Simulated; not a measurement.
# Molecular dynamics of Li₃Ga₄H₁₆, charge -1

Input:

```yaml
accuracy: low
crystal:
  lattice:
    - [-6.488951, 0.0, 0.0]
    - [0.0, -6.998156, 0.0]
    - [0.0, 0.0, 6.150587]
  atoms:
    - { symbol: Li, position: [0.11100089, -0.00584327, 0.43893022] }
    - { symbol: Ga, position: [-0.01939797, 0.27202449, 0.85950162] }
    - { symbol: Ga, position: [0.01992985, 0.6953355, 0.04456162] }
    - { symbol: H, position: [-0.15423528, 0.44335465, 0.79510478] }
    - { symbol: H, position: [0.18638395, 0.56724788, -0.05858445] }
    - { symbol: H, position: [0.27566321, 0.33497536, 0.72633218] }
    - { symbol: H, position: [-0.21444211, 0.61621507, 0.13347196] }
    - { symbol: H, position: [0.4913567, 0.67479756, 0.93528413] }
    - { symbol: H, position: [0.63514718, 0.25017761, 0.15664814] }
    - { symbol: H, position: [0.33219147, 0.41831492, 0.26989206] }
    - { symbol: H, position: [0.29119477, 0.67356863, 0.53795844] }
    - { symbol: Li, position: [0.34932052, 0.41703995, 0.97797318] }
    - { symbol: Li, position: [0.68062152, 0.91768527, 0.10719677] }
    - { symbol: Ga, position: [0.48345315, 0.78880731, 0.65813068] }
    - { symbol: Ga, position: [0.49972237, 0.24933173, 0.41441073] }
    - { symbol: H, position: [0.71803348, 0.89294334, 0.56146882] }
    - { symbol: H, position: [0.68755286, 0.28551496, 0.55796662] }
    - { symbol: H, position: [0.47803576, 1.02060721, 0.82701882] }
    - { symbol: H, position: [0.32339429, 0.08763668, 0.37812338] }
    - { symbol: H, position: [-0.09708816, 0.1084504, 0.68036557] }
    - { symbol: H, position: [-0.06633085, 0.88422584, -0.09653396] }
    - { symbol: H, position: [1.16558281, 0.77898039, 0.21630884] }
    - { symbol: H, position: [1.10413186, 0.25353999, 1.1102649] }
total_charge: -1
basis:
  ecutwfc: 250.0
kpoints:
  mp_grid: { grid: [2, 1, 2] }
hamiltonian:
  xc: pbe
scf:
  occupations: { method: fermi_dirac, width: 0.05 }
  lower_state_search: "off"
  max_iter: 92
md:
  timestep: 0.5
  n_steps: 200
  ensemble: nvt_nose_hoover
  temperature: 2400.0
  initial_velocities: maxwell_boltzmann
  seed: 381656
  nose_hoover: { tau: 50.0, chain_length: 5 }
```

Run as:

```bash
$ dft run input.yaml --threads 1 --pin off --max-ram 3072MiB --backend cpu --events-out ev --progress --plain --runs-dir out
```

It goes on from the last frame of an earlier run, with new velocities.

Output, in part (step lines):

```
md step     0: t =     0.00 fs  T =  2400.0 K  F+E_penalty+E_count = -15987.90371244 eV  E_kin = 6.824928 eV  conserved = -15981.07878449 eV  (9 SCF iters)
md step     1: t =     0.50 fs  T =  2434.1 K  F+E_penalty+E_count = -15988.00125126 eV  E_kin = 6.921917 eV  conserved = -15981.07933224 eV  (7 SCF iters)
md step     2: t =     1.00 fs  T =  2452.9 K  F+E_penalty+E_count = -15988.05513418 eV  E_kin = 6.975416 eV  conserved = -15981.07969453 eV  (7 SCF iters)
md step     3: t =     1.50 fs  T =  2454.1 K  F+E_penalty+E_count = -15988.05866567 eV  E_kin = 6.978693 eV  conserved = -15981.07989881 eV  (7 SCF iters)
md step     4: t =     2.00 fs  T =  2436.3 K  F+E_penalty+E_count = -15988.00816492 eV  E_kin = 6.928054 eV  conserved = -15981.07995612 eV  (7 SCF iters)
md step     5: t =     2.50 fs  T =  2399.2 K  F+E_penalty+E_count = -15987.90286276 eV  E_kin = 6.822754 eV  conserved = -15981.07985504 eV  (4 SCF iters)
md step     6: t =     3.00 fs  T =  2343.8 K  F+E_penalty+E_count = -15987.74505191 eV  E_kin = 6.665138 eV  conserved = -15981.07956497 eV  (3 SCF iters)
md step     7: t =     3.50 fs  T =  2272.0 K  F+E_penalty+E_count = -15987.54046357 eV  E_kin = 6.461006 eV  conserved = -15981.07904650 eV  (3 SCF iters)
[... lines left out ...]
md step   200: t =   100.00 fs  T =  2245.0 K  F+E_penalty+E_count = -15984.23184754 eV  E_kin = 6.384010 eV  conserved = -15981.07251186 eV  (7 SCF iters)
```

The steps, from the saved trajectory:

```csv
time (fs),T (K),potential energy less start (eV),conserved less start (meV/atom)
0.0,2400,0.000,0.00
3.0,2344,0.159,-0.03
6.0,1830,1.626,0.19
9.0,1650,2.146,0.09
12.0,1579,2.368,0.12
15.0,1587,2.375,0.17
18.0,1797,1.821,0.11
21.0,2092,1.044,0.11
24.0,2403,0.235,-0.02
27.0,2300,0.615,0.08
30.0,2115,1.226,0.11
33.0,2070,1.441,0.07
36.0,2038,1.625,0.13
39.0,2082,1.601,0.03
42.0,2030,1.865,0.26
45.0,2261,1.330,0.05
48.0,2248,1.510,0.22
51.0,2427,1.147,0.14
54.0,2594,0.840,0.13
57.0,2650,0.850,0.14
60.0,2668,0.967,0.14
63.0,2663,1.148,0.23
66.0,2939,0.525,0.07
69.0,2977,0.586,0.16
72.0,2956,0.794,0.13
75.0,2870,1.173,0.16
78.0,2592,2.082,0.27
81.0,2542,2.326,0.28
84.0,2776,1.759,0.16
87.0,2920,1.448,0.06
90.0,2820,1.823,0.20
93.0,2848,1.815,0.01
96.0,2596,2.603,0.19
99.0,2311,3.467,0.25
```

The run went to its last step. The conserved energy stayed within 0.31 meV per atom of its start (net change 0.27 meV per atom), so the integration is sound. The mean temperature of the second half is 13 % above the set value. A run of 0.1 ps of so small a system gives no equilibrium averages. The plane-wave cutoff is below what these datasets need, so energies and pressures aren't converged. Limits of this set-up: coarse k mesh, low accuracy level, charged cell in a uniform background, uncorrected.

Mean squared displacements from the first frame to the last, about the centre of mass: Li 8.38 Å², Ga 0.43 Å², H 3.85 Å².

Last frame:

```xyz
23
Lattice="-6.4890 0.0000 0.0000 0.0000 -6.9982 0.0000 0.0000 0.0000 6.1506" Properties=species:S:1:pos:R:3
Li 1.810 -0.918 0.999
Ga 0.236 -1.474 4.499
Ga -0.468 -4.703 0.649
H -0.271 -3.078 4.274
H -1.363 -4.455 1.842
H -0.158 -1.307 5.990
H 1.260 -4.579 1.266
H -1.621 -5.361 5.417
H -3.561 -3.070 0.548
H -2.778 -3.471 3.469
H -1.928 -7.485 4.470
Li -2.763 -0.814 5.845
Li -4.669 -3.950 2.673
Ga -3.081 -6.175 4.371
Ga -3.290 -2.028 2.617
H -3.138 -5.555 2.735
H -4.688 -1.094 2.894
H -4.310 -6.839 5.283
H -2.765 -0.339 1.551
H -0.479 -0.357 3.523
H 0.043 -3.911 -0.537
H -6.996 -6.611 0.708
H -4.251 -1.550 4.584
```

The run took 4.3 min on 1 thread of Arm Neoverse V1, on a shared host, peak memory 0.42 GiB.
